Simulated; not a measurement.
# BiBrO: single points about a listed cell, part 2 of 2

A set of self-consistent runs on BiBrO under random distortions, further strains and shifts, swapped elements, distortions that keep the symmetry, to map its energy surface near the listed cell.

DFT PBE, scalar-relativistic, plane waves, PAW. The steps go on from the part before.

## Step 6: One element swapped, cell strained: O → Se

input.yaml reads:

```yaml
crystal:
  lattice:
    - [4.2093129006, 0.0, 0.0]
    - [0.0, 4.2093129006, 0.0]
    - [0.0, 0.0, 8.8420037437]
  atoms:
    - { symbol: Bi, position: [0.0, 0.5, 0.2038628607] }
    - { symbol: Bi, position: [0.5, 0.0, 0.7961371393] }
    - { symbol: Br, position: [0.0, 0.5, 0.6662395268] }
    - { symbol: Br, position: [0.5, 0.0, 0.3337604732] }
    - { symbol: Se, position: [0.0, 0.0, 0.0] }
    - { symbol: Se, position: [0.5, 0.5, 0.0] }
basis:
  ecutwfc: 420
kpoints:
  mp_grid: { grid: [8, 8, 4] }
hamiltonian:
  xc: pbe
scf:
  occupations: { method: gaussian, width: 0.1 }
output:
  forces: true
  stress: true
  eigenvalues: true
```

The log of the run, cut to the lines that bear on the results:

```text
Warning: RAYON_NUM_THREADS=1 ignored (pool sized by the plan → 1); use --threads N
[...]
Pseudopotentials: kind: paw
Pseudopotential: Bi, paw, valence charge 15, recommended cutoff 420 eV (normal), Bi.paw
Pseudopotential: Br, paw, valence charge 7, recommended cutoff 420 eV (normal), Br.paw
Pseudopotential: Se, paw, valence charge 16, recommended cutoff 420 eV (normal), Se.paw
Functional definition: PBE
[...]
Crystal: 6 atoms, lattice volume = 156.665 Å³
Basis set: ecut = 420 eV, 3049 PW (Γ), exchange–correlation on 60×60×120 points (8 copies of the dense FFT grid, shifted against one another)
Bands: 46, of which v1, the nominal top of the filled ones, is band 38 counted from 1 (37 counted from 0)
Symmetry: 16 space group operations
Space group: P4/nmm (ITA 129), of the structure as read, at distance tolerance 5.4e-5 Å
k-points: 45 of 256
[...]
SCF iter   7: F=-41298.082854 eV  HF=-41298.082854 eV  |F-HF|=1.06e-8  |Δ(HF+E_count)|=   9.56e-8  Δρ=2.66e-6  dr2=1.64e-8  ethr=1.32e-10  ⟨swp⟩=10.8  Hψ=9934  notcnv=0
[...]
SCF converged after 7 iterations
Free energy (F): -41298.082854 eV
[...]
E sigma→0 (E₀):  -41298.076311 eV
Entropy (-TS):   -0.013086 eV (-2.181 meV/atom)
Fermi energy:    10.355842 eV
[...]
--- Forces (eV/Å), atoms counted from 1 ---
  atom   1  Bi     0.00000000     0.00000000     0.59000428
  atom   2  Bi     0.00000000     0.00000000    -0.59000428
  atom   3  Br     0.00000000     0.00000000    -0.65230448
  atom   4  Br     0.00000000     0.00000000     0.65230448
  atom   5  Se     0.00000000     0.00000000     0.00000000
  atom   6  Se     0.00000000     0.00000000     0.00000000
[...]
--- Stress (GPa, compression-positive) ---
       16.651155       0.000000       0.000000
        0.000000      16.651155       0.000000
        0.000000       0.000000       5.704290
  P = ⅓ Tr σ = 13.0022 GPa (130.022 kbar)
--- Band table (eV; the first three rows and the last of 45) ---
[...]
```

It took 42 s on 1 thread of an Arm CPU, shared host; peak memory 0.53 GiB.

## Step 7: A change within a subgroup

Against the listed cell: strain xx, yy, zz, yz, xz, xy = +4.6, +4.6, +1.6, -0.3, -0.3, +0.7 %; atoms moved by 0.06 Å root mean square, at most 0.10 Å.

input.yaml reads:

```yaml
crystal:
  lattice:
    - [4.0985952, 0.0285768, -0.0112112]
    - [0.0285768, 4.0985952, -0.0112112]
    - [-0.0231946, -0.0231946, 8.2361916]
  atoms:
    - { symbol: Bi, position: [-0.0071348919, 0.4900437168, 0.154501693] }
    - { symbol: Bi, position: [0.5099562832, 0.0071348919, 0.845498307] }
    - { symbol: Br, position: [0.004448683, 0.4974141787, 0.6456566956] }
    - { symbol: Br, position: [0.5025858213, -0.004448683, 0.3543433044] }
    - { symbol: O, position: [-0.0188447544, 0.0188447544, 0.0] }
    - { symbol: O, position: [0.5089888587, 0.4910111413, 0.0] }
basis:
  ecutwfc: 420
kpoints:
  mp_grid: { grid: [8, 8, 4] }
hamiltonian:
  xc: pbe
scf:
  occupations: { method: gaussian, width: 0.02 }
output:
  forces: true
  stress: true
  eigenvalues: true
```

The log of the run, cut to the lines that bear on the results:

```text
Warning: RAYON_NUM_THREADS=1 ignored (pool sized by the plan → 1); use --threads N
[...]
Pseudopotentials: kind: paw
Pseudopotential: Bi, paw, valence charge 15, recommended cutoff 420 eV (normal), Bi.paw
Pseudopotential: Br, paw, valence charge 7, recommended cutoff 420 eV (normal), Br.paw
Pseudopotential: O, paw, valence charge 6, recommended cutoff 420 eV (normal), O.paw
Functional definition: PBE
[...]
Crystal: 6 atoms, lattice volume = 138.347 Å³
Basis set: ecut = 420 eV, 2731 PW (Γ), exchange–correlation on 60×60×120 points (8 copies of the dense FFT grid, shifted against one another)
Bands: 34, of which v1, the nominal top of the filled ones, is band 28 counted from 1 (27 counted from 0)
Symmetry: 2 space group operations
Space group: C2 (ITA 5), of the structure as read, at distance tolerance 5.2e-5 Å
k-points: 78 of 256 (time reversal used)
[...]
SCF iter   1: F=—  HF=-31495.798003 eV  |F-HF|=—  |Δ(HF+E_count)|=         —  Δρ=1.28e-3  dr2=1.08e-3  ethr=1.77e-3  ⟨swp⟩=7.8  Hψ=12602  notcnv=0
[...]
SCF iter   6: F=-31495.797614 eV  HF=-31495.797614 eV  |F-HF|=2.22e-8  |Δ(HF+E_count)|=   1.74e-8  Δρ=5.06e-6  dr2=3.26e-8  ethr=1.79e-10  ⟨swp⟩=8.9  Hψ=12328  notcnv=0
[...]
SCF converged after 6 iterations
Free energy (F): -31495.797614 eV
[...]
E sigma→0 (E₀):  -31495.797614 eV
Fermi energy:    7.016376 eV
[...]
--- Forces (eV/Å), atoms counted from 1 ---
  atom   1  Bi    -0.05391362     0.01811649    -0.44949696
  atom   2  Bi    -0.01811649     0.05391362     0.44949696
  atom   3  Br    -0.10130401    -0.03269721     0.50255115
  atom   4  Br     0.03269721     0.10130401    -0.50255115
  atom   5  O      0.48401745    -0.48401745    -0.00000000
  atom   6  O     -0.34337977     0.34337977     0.00000000
[...]
--- Stress (GPa, compression-positive) ---
       -5.415046      -0.722187       0.509331
       -0.722187      -5.415046       0.509331
        0.509330       0.509330      -3.230994
  P = ⅓ Tr σ = -4.6870 GPa (-46.870 kbar)
--- Band table (eV; the first three rows and the last of 78) ---
[...]
```

Run time: 61 s. Hardware: 1 thread of an Arm CPU, shared host; peak memory 0.51 GiB.

## Step 8: A distortion that keeps the symmetry

What differs from the listed cell: strain xx, yy, zz, yz, xz, xy = +5.8, +5.8, -3.2, +0.0, +0.0, +0.0 %; atoms moved by 0.03 Å root mean square, at most 0.05 Å.

input.yaml reads:

```yaml
crystal:
  lattice:
    - [4.1489672, 0.0, 0.0]
    - [0.0, 4.1489672, 0.0]
    - [0.0, 0.0, 7.8538051]
  atoms:
    - { symbol: Bi, position: [0.0, 0.5, 0.1512769663] }
    - { symbol: Bi, position: [0.5, 0.0, 0.8487230337] }
    - { symbol: Br, position: [0.0, 0.5, 0.6438289389] }
    - { symbol: Br, position: [0.5, 0.0, 0.3561710611] }
    - { symbol: O, position: [0.0, 0.0, 0.0] }
    - { symbol: O, position: [0.5, 0.5, 0.0] }
basis:
  ecutwfc: 420
kpoints:
  mp_grid: { grid: [8, 8, 4] }
hamiltonian:
  xc: pbe
scf:
  occupations: { method: gaussian, width: 0.02 }
output:
  forces: true
  stress: true
  eigenvalues: true
```

The log of the run, cut to the lines that bear on the results:

```text
Warning: RAYON_NUM_THREADS=1 ignored (pool sized by the plan → 1); use --threads N
[...]
Pseudopotentials: kind: paw
Pseudopotential: Bi, paw, valence charge 15, recommended cutoff 420 eV (normal), Bi.paw
Pseudopotential: Br, paw, valence charge 7, recommended cutoff 420 eV (normal), Br.paw
Pseudopotential: O, paw, valence charge 6, recommended cutoff 420 eV (normal), O.paw
Functional definition: PBE
[...]
Crystal: 6 atoms, lattice volume = 135.195 Å³
Basis set: ecut = 420 eV, 2651 PW (Γ), exchange–correlation on 60×60×108 points (8 copies of the dense FFT grid, shifted against one another)
Bands: 34, of which v1, the nominal top of the filled ones, is band 28 counted from 1 (27 counted from 0)
Symmetry: 16 space group operations
Space group: P4/nmm (ITA 129), of the structure as read, at distance tolerance 5.1e-5 Å
k-points: 45 of 256
[...]
SCF iter   1: F=—  HF=-31495.812442 eV  |F-HF|=—  |Δ(HF+E_count)|=         —  Δρ=1.29e-3  dr2=1.26e-3  ethr=1.77e-3  ⟨swp⟩=7.8  Hψ=7391  notcnv=0
[...]
SCF iter   6: F=-31495.812275 eV  HF=-31495.812275 eV  |F-HF|=3.04e-9  |Δ(HF+E_count)|=   8.24e-8  Δρ=1.51e-6  dr2=3.10e-9  ethr=1.79e-10  ⟨swp⟩=8.9  Hψ=6743  notcnv=0
[...]
SCF converged after 6 iterations
Free energy (F): -31495.812275 eV
[...]
E sigma→0 (E₀):  -31495.812275 eV
Fermi energy:    7.271713 eV
[...]
--- Forces (eV/Å), atoms counted from 1 ---
  atom   1  Bi     0.00000000     0.00000000     0.19068570
  atom   2  Bi     0.00000000     0.00000000    -0.19068570
  atom   3  Br     0.00000000     0.00000000     0.44617143
  atom   4  Br     0.00000000     0.00000000    -0.44617143
  atom   5  O      0.00000000     0.00000000    -0.00000000
  atom   6  O      0.00000000     0.00000000     0.00000000
[...]
--- Stress (GPa, compression-positive) ---
       -5.432792       0.000000       0.000000
        0.000000      -5.432792       0.000000
        0.000000       0.000000      -0.829431
  P = ⅓ Tr σ = -3.8983 GPa (-38.983 kbar)
--- Band table (eV; the first three rows and the last of 45) ---
[...]
```

Wall time 25 s (1 thread of an Arm CPU, shared host); peak memory 0.45 GiB.

## Step 9: Summary of results

What follows sums up all 2 parts.

| step | case | energy (meV/atom) | pressure (GPa) | largest force (eV/Å) | gap on the mesh (eV) |
| --- | --- | --- | --- | --- | --- |
|  | listed cell, run earlier | 0 | 3.4 | 0.53 | 2.19 |
| 2 | random moves and strain, cell strained | +24.9 | 3.6 | 1.23 | 2.06 |
| 3 | a change within the space group | +101.1 | 10.8 | 2.15 | 2.49 |
| 4 | a random distortion, cell strained | +163.8 | 13.1 | 3.48 | 1.98 |
| 6 | one element swapped, cell strained: O → Se | n/a | 13.0 | 0.65 | 0.00 |
| 7 | a change within a subgroup | +35.4 | -4.7 | 0.68 | 1.94 |
| 8 | a distortion that keeps the symmetry | +32.9 | -3.9 | 0.45 | 1.76 |

Energies are counted from the listed cell, with the smearing taken to zero. Other atoms or functionals have another zero of energy (n/a). A gap of 0.00 means none on the mesh at this level.

In words: The listed cell carries 3.4 GPa and forces up to 0.53 eV/Å at this level, so it is not this functional's equilibrium. The comparable points lie above the listed cell. The costliest is step 4, at 164 meV/atom. Among the distorted cells of the listed formula and level the largest force, 3.48 eV/Å, acts on Bi1 in step 4. Among the distorted cells of the listed formula and level the gap runs from 1.76 eV to 2.49 eV. These runs have no spin-orbit coupling; with Bi it would split and shift bands.

These are semilocal Kohn-Sham gaps, which aren't the measured quantity. Such gaps usually fall short of the measured ones; spin-orbit coupling, left out here, narrows gaps with Bi, so the two errors partly cancel.
